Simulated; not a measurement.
# Si: response to strain

Aim: deform Si (zz strain of +1 %) and compute stress, forces and field gradients with LAPW, PAW and all-electron datasets made for the crystal.

Program: an electronic-structure code. Level of theory: DFT PBE, scalar-relativistic. These are calculated values, not measurements.

## 1. The structure to begin with

The structure is cubic, space group Fd-3m (No. 227). The conventional cell has a = 5.431 Å, b = 5.431 Å, c = 5.431 Å, α = 90.00°, β = 90.00°, γ = 90.00°. Si (site symmetry -43m) is surrounded by 4 Si at 2.35 Å.

Coordinates:

```
CELL_PARAMETERS angstrom
0.00000 2.71547 2.71547
2.71547 0.00000 2.71547
2.71547 2.71547 0.00000
ATOMIC_POSITIONS crystal
Si 0.50000 0.50000 0.50000
Si 0.75000 0.75000 0.75000
```

Atoms are numbered in the order of the input: Si1, Si2.

## 2. After the deformation

Space group Fd-3m before, I4_1/amd after.

## 3. Full-potential LAPW

input.yaml

```yaml
crystal:
  lattice:
    - [0.0, 2.71547, 2.7426247]
    - [2.71547, 0.0, 2.7426247]
    - [2.71547, 2.71547, 0.0]
  atoms:
    - { symbol: Si, position: [0.5, 0.5, 0.5] }
    - { symbol: Si, position: [0.75, 0.75, 0.75] }
kpoints:
  mp_grid: { grid: [11, 11, 11] }
  band_path:
    path:
      - [0.0, 0.0, 0.0]
      - [0.0, 0.5, 0.5]
      - [0.25, 0.75, 0.5]
      - [0.0, 0.5, 0.0]
      - [0.0, 0.0, 0.0]
      - [0.5, 0.5, 0.0]
      - [0.3725370062, 0.6274629938, 0.0]
      - [-0.3725370062, 0.3725370062, 0.0]
      - [0.0, 0.0, 0.0]
    npoints: 5
scf:
  occupations: { method: fermi_dirac, width: 0.08 }
hamiltonian:
  xc: pbe
  pseudopotentials: { kind: all_electron, lapw: { basis_error: 0.00025 } }
output:
  forces: true
  stress: true
  eigenvalues: true
```

Started as:

```console
$ dft run input.yaml --threads 1 --pin off --max-ram 3072MiB --backend cpu --events-out ev --progress --plain --runs-dir out
```

Standard output (excerpt; [...] marks lines left out):

```text
LAPW: plane waves up to 8.337 Å⁻¹, error target 2.5e-4 eV per atom; small_component_spin mean_spin; Si in spheres of 1.180 Å, 12 of its electrons in bands, Dirac shells []
[...]
Pseudopotentials: kind: all_electron
Pseudopotential: Si, LAPW, valence charge 12, Koelling and Harmon's equation, gaussian nucleus
Functional definition: PBE
[...]
Crystal: 2 atoms, lattice volume = 40.447 Å³
Basis set: ecut = 264.83660020758657 eV, 403 PW (Γ), exchange–correlation at level 2
Bands: 16, of which v1, the nominal top of the filled ones, is band 12 counted from 1 (11 counted from 0)
Symmetry: 16 space group operations
Space group: I41/amd (ITA 141), of the structure as read, at distance tolerance 3.4e-5 Å
k-points: 126 of 1331
[...]
SCF iter   1: F=—  HF=-15784.691804 eV  |F-HF|=—  |Δ(HF+E_count)|=         —  Δρ=4.15e-2  dr2=7.33e-1  ethr=3.05e-3  ⟨swp⟩=2.0  Hψ=14389  notcnv=0
[...]
the basis was enlarged: its passes take 420.4 KiB over the memory plan, 1 of 1 planned eigensolver slots
[...]
SCF iter   6: F=-15784.535445 eV  HF=-15784.535445 eV  |F-HF|=5.45e-9  |Δ(HF+E_count)|=   1.07e-6  Δρ=3.33e-6  dr2=2.73e-9  ethr=1.22e-9  ⟨swp⟩=3.1  Hψ=5779  notcnv=0
[...]
NSCF: frozen V_eff on 41 k-points
SCF converged after 6 iterations
Free energy (F): -15784.535445 eV
[...]
E sigma→0 (E₀):  -15784.535297 eV
Entropy (-TS):   -0.000295 eV (-0.147 meV/atom)
Fermi energy:    7.626392 eV
[...]
--- Forces (eV/Å), atoms counted from 1 ---
  atom   1  Si     0.00000000    -0.00000000     0.00000000
  atom   2  Si     0.00000000    -0.00000000    -0.00000000
[...]
--- Stress (GPa, compression-positive) ---
        1.347140       0.000000      -0.000000
        0.000000       1.347140      -0.000000
       -0.000000      -0.000000       0.377163
  P = ⅓ Tr σ = 1.0238 GPa (10.238 kbar)
--- Band table (eV; the first three rows and the last of 126) ---
  k-point 0: bands = ["-126.4302", "-126.4229", "-82.4699", "-82.4699", "-82.4690", "-82.4539", "-82.4539", "-82.4526", "-4.5505", "7.2943", "7.3652", "7.3652", "9.8874", "9.8874", "9.9237", "10.5835"]
[...]
```

Run time: 10 s. Hardware: 1 thread of Intel Xeon 6975P-C (Granite Rapids), shared host; peak memory 0.41 GiB.

This run gives: pressure 1.02 GPa; gap 0.55 eV, indirect from Γ to Γ–X.

## 4. Frozen-core PAW

input.yaml

```yaml
crystal:
  lattice:
    - [0.0, 2.71547, 2.7426247]
    - [2.71547, 0.0, 2.7426247]
    - [2.71547, 2.71547, 0.0]
  atoms:
    - { symbol: Si, position: [0.5, 0.5, 0.5] }
    - { symbol: Si, position: [0.75, 0.75, 0.75] }
kpoints:
  mp_grid: { grid: [11, 11, 11] }
scf:
  occupations: { method: fermi_dirac, width: 0.08 }
hamiltonian:
  xc: pbe
  pseudopotentials: { kind: paw }
output:
  forces: true
  stress: true
  eigenvalues: true
  efg: { contact_densities: true }
  write_density: true
  write_potential: true
  elf: true
  volumetric_format: npy
```

Started as:

```console
$ dft run input.yaml --threads 1 --pin off --max-ram 3072MiB --backend cpu --events-out ev --progress --plain --runs-dir out
```

Standard output (excerpt; [...] marks lines left out):

```text
[...]
Pseudopotentials: kind: paw
Pseudopotential: Si, paw, valence charge 4, recommended cutoff 420 eV (normal)
[... 1 set-up line as earlier in the session ...]
[...]
Crystal: 2 atoms, lattice volume = 40.447 Å³
Basis set: ecut = 420 eV, 773 PW (Γ), exchange–correlation on 54×54×54 points (8 copies of the dense FFT grid, shifted against one another)
Bands: 8, of which v1, the nominal top of the filled ones, is band 4 counted from 1 (3 counted from 0)
[... 2 set-up lines as earlier in the session ...]
k-points: 126 of 1331
[...]
SCF iter   1: F=—  HF=-1271.617347 eV  |F-HF|=—  |Δ(HF+E_count)|=         —  Δρ=1.22e-3  dr2=3.60e-4  ethr=1.77e-3  ⟨swp⟩=5.8  Hψ=8800  notcnv=0
[...]
Entropy (-TS):   -0.000298 eV (-0.149 meV/atom)
Fermi energy:    6.407654 eV
[...]
--- Forces (eV/Å), atoms counted from 1 ---
  atom   1  Si    -0.00000000    -0.00000000     0.00000000
  atom   2  Si     0.00000000    -0.00000000    -0.00000000
[...]
--- Stress (GPa, compression-positive) ---
        1.380580       0.000000      -0.000000
        0.000000       1.380580      -0.000000
       -0.000000      -0.000000       0.411545
  P = ⅓ Tr σ = 1.0576 GPa (10.576 kbar)
--- PAW observables at the nuclei: V_zz in 10²¹ V/m², potentials from the cell's mean, atoms counted from 1 ---
  atom   1  Si V_zz =    -0.009367   η = 0.0000   by run symmetry: allowed
            electrostatic potential = -1358.354442 V   contact ρ = 12810.791347 e/Å³
  atom   2  Si V_zz =    -0.009367   η = 0.0000   by run symmetry: allowed
            electrostatic potential = -1358.354442 V   contact ρ = 12810.791347 e/Å³
--- Band table (eV; the first three rows and the last of 126) ---
  k-point 0: bands = ["-5.7685", "6.0767", "6.1475", "6.1475", "8.6691", "8.6691", "8.7053", "9.3708"]
[...]
```

Wall time 2.3 s (1 thread of Intel Xeon 6975P-C (Granite Rapids), shared host); peak memory 0.39 GiB.

Result: pressure 1.06 GPa; gap on the k mesh 0.56 eV (an odd mesh misses the zone boundary).

The fields are shown in the conventional cell of this run's space group, carried over from its grid by interpolation.

Density in a lattice plane of the grid's cell (edges 3.84 and 5.49 Å, at 0.000 of the third edge), which holds Si.

Ten even steps from '0' (0.02 e/Å³) to '9' (0.56 e/Å³):
```
0000001111100000
0000000000000000
0000000000000000
1110000000000011
2211000000000112
4432100000001234
6643210000012346
5554321000123455
1245432111234542
0146643222346641
1368875545578863
5689998767899986
6789998656899987
4557886313688755
2234664101466432
1123454212454321
0012345555543210
0001234666432100
0000123444321000
0000011222110000
```
Columns run along the first of these edges and rows up along the second, over one cell in 16 and 20 even steps from the bottom left corner. Atoms in the plane (fractional): Si at (0.00, 0.50), Si at (0.50, 0.25).

ELF in the same plane.

Ten even steps from ' ' (0.01) to '@' (0.95):
```
          ....::::::....        
                                
                                
::::....                  ....::
====--::..              ..::--==
****++==::..          ..::==++**
****++++--::..      ..::--++++**
----======--::..  ..::--======--
--::::==**++==--::--==++**==::::
++----**%%%%##++==++##%%%%**----
----**%%@@@@%%##**##%%@@@@%%**--
--++%%@@@@@@@@##**##@@@@@@@@%%++
**##@@@@@@@@%%++--++%%@@@@@@@@##
**##%%@@@@%%**------**%%@@@@%%##
==++##%%%%**----++----**%%%%##++
::--==++**==::::--::::==**++==--
  ..::--======------======--::..
    ..::--++++******++++--::..  
      ..::==++******++==::..    
        ..::--======--::..      
```
Columns run along the first of these edges and rows up along the second, over one cell in 16 and 20 even steps from the bottom left corner. Atoms in the plane (fractional): Si at (0.00, 0.50), Si at (0.50, 0.25).

Both are smooth fields of the valence electrons: close to the nuclei they are not physical.

Maxima of ELF outside the ion cores: 0.95 on the Si–Si line, 1.1 Å from Si.

## 5. Datasets made for this crystal

Edit input.yaml of step 4 so:

```diff
@@ -14,3 +14,3 @@
   xc: pbe
-  pseudopotentials: { kind: paw }
+  pseudopotentials: { kind: all_electron, datasets: crystal }
 output:
@@ -20,5 +20 @@
   efg: { contact_densities: true }
-  write_density: true
-  write_potential: true
-  elf: true
-  volumetric_format: npy
```

Started as:

```console
$ dft run input.yaml --threads 1 --pin off --max-ram 3072MiB --backend cpu --events-out ev --progress --plain --runs-dir out
```

Standard output (excerpt; [...] marks lines left out):

```text
[...]
band count auto-derived: 9 (N_el = 8.0; filled up to band 4; 8 by the electrons, moments and atoms)
[...]
[... 1 set-up line as earlier in the session ...]
Pseudopotential: Si, paw, valence charge 4, recommended cutoff 180 eV (normal), Koelling and Harmon's equation, gaussian nucleus
[... 1 set-up line as earlier in the session ...]
[...]
Crystal: 2 atoms, lattice volume = 40.447 Å³
Basis set: ecut = 180 eV, 231 PW (Γ), exchange–correlation on 36×36×36 points (8 copies of the dense FFT grid, shifted against one another)
Bands: 9, of which v1, the nominal top of the filled ones, is band 4 counted from 1 (3 counted from 0)
[... 2 set-up lines as earlier in the session ...]
k-points: 126 of 1331
[...]
SCF iter   1: F=—  HF=-15784.649098 eV  |F-HF|=—  |Δ(HF+E_count)|=         —  Δρ=4.52e-2  dr2=7.63e-1  ethr=8.40e-3  ⟨swp⟩=3.1  Hψ=7653  notcnv=0
[...]
  The terms above E_closure are by the made datasets' own strengths, without shells solved beside the bands.
--- Forces (eV/Å), atoms counted from 1 ---
  atom   1  Si    -0.00000000     0.00000000     0.00000000
  atom   2  Si     0.00000000     0.00000000    -0.00000000
[...]
--- Stress (GPa, compression-positive) ---
        1.345635       0.000000      -0.000000
        0.000000       1.345635      -0.000000
       -0.000000      -0.000000       0.375613
  P = ⅓ Tr σ = 1.0223 GPa (10.223 kbar)
--- PAW observables at the nuclei: V_zz in 10²¹ V/m², potentials from the cell's mean, atoms counted from 1 ---
  atom   1  Si V_zz =    -0.008324   η = 0.0000   by run symmetry: allowed
            electrostatic potential = -1358.093159 V   contact ρ = 12819.781243 e/Å³
  atom   2  Si V_zz =    -0.008324   η = 0.0000   by run symmetry: allowed
            electrostatic potential = -1358.093159 V   contact ρ = 12819.781243 e/Å³
--- Band table (eV; the first three rows and the last of 126) ---
  k-point 0: bands = ["-4.5506", "7.2943", "7.3652", "7.3652", "9.8874", "9.8874", "9.9237"]
[...]
```

It took 3 s on 1 thread of Intel Xeon 6975P-C (Granite Rapids), shared host; peak memory 0.34 GiB.

In short: pressure 1.02 GPa; gap on the k mesh 0.56 eV (an odd mesh misses the zone boundary).

## 6. Side by side

Stress (GPa, compression positive):

| method | xx | yy | zz | yz | xz | xy |
| --- | --- | --- | --- | --- | --- | --- |
| LAPW | 1.35 | 1.35 | 0.38 | 0.00 | 0.00 | 0.00 |
| PAW | 1.38 | 1.38 | 0.41 | 0.00 | 0.00 | 0.00 |
| crystal datasets | 1.35 | 1.35 | 0.38 | 0.00 | 0.00 | 0.00 |

| method | pressure (GPa) | gap on the k mesh (eV) | Vzz Si1 (10²¹ V/m²) | SCF cycles, all passes |
| --- | --- | --- | --- | --- |
| LAPW | 1.02 | 0.56 | – | 6 |
| PAW | 1.06 | 0.56 | -0.01 | 6 |
| crystal datasets | 1.02 | 0.56 | -0.01 | 6 |

## 7. Summary of results

```
                                 quantity                                           value
                                 pressure  LAPW 1.02, PAW 1.06, crystal datasets 1.02 GPa
largest shear or deviatoric stress (LAPW)                                        0.65 GPa
```

**Reading.** The largest part of the stress beyond the pressure is 0.65 GPa in size, in the zz component; the atoms are carried along and not relaxed. No run of the undeformed cell stands beside it, so the pressure holds what the given cell had before the change. PAW: stress within 0.03 GPa of LAPW. Crystal datasets: stress within 0.01 GPa of LAPW.
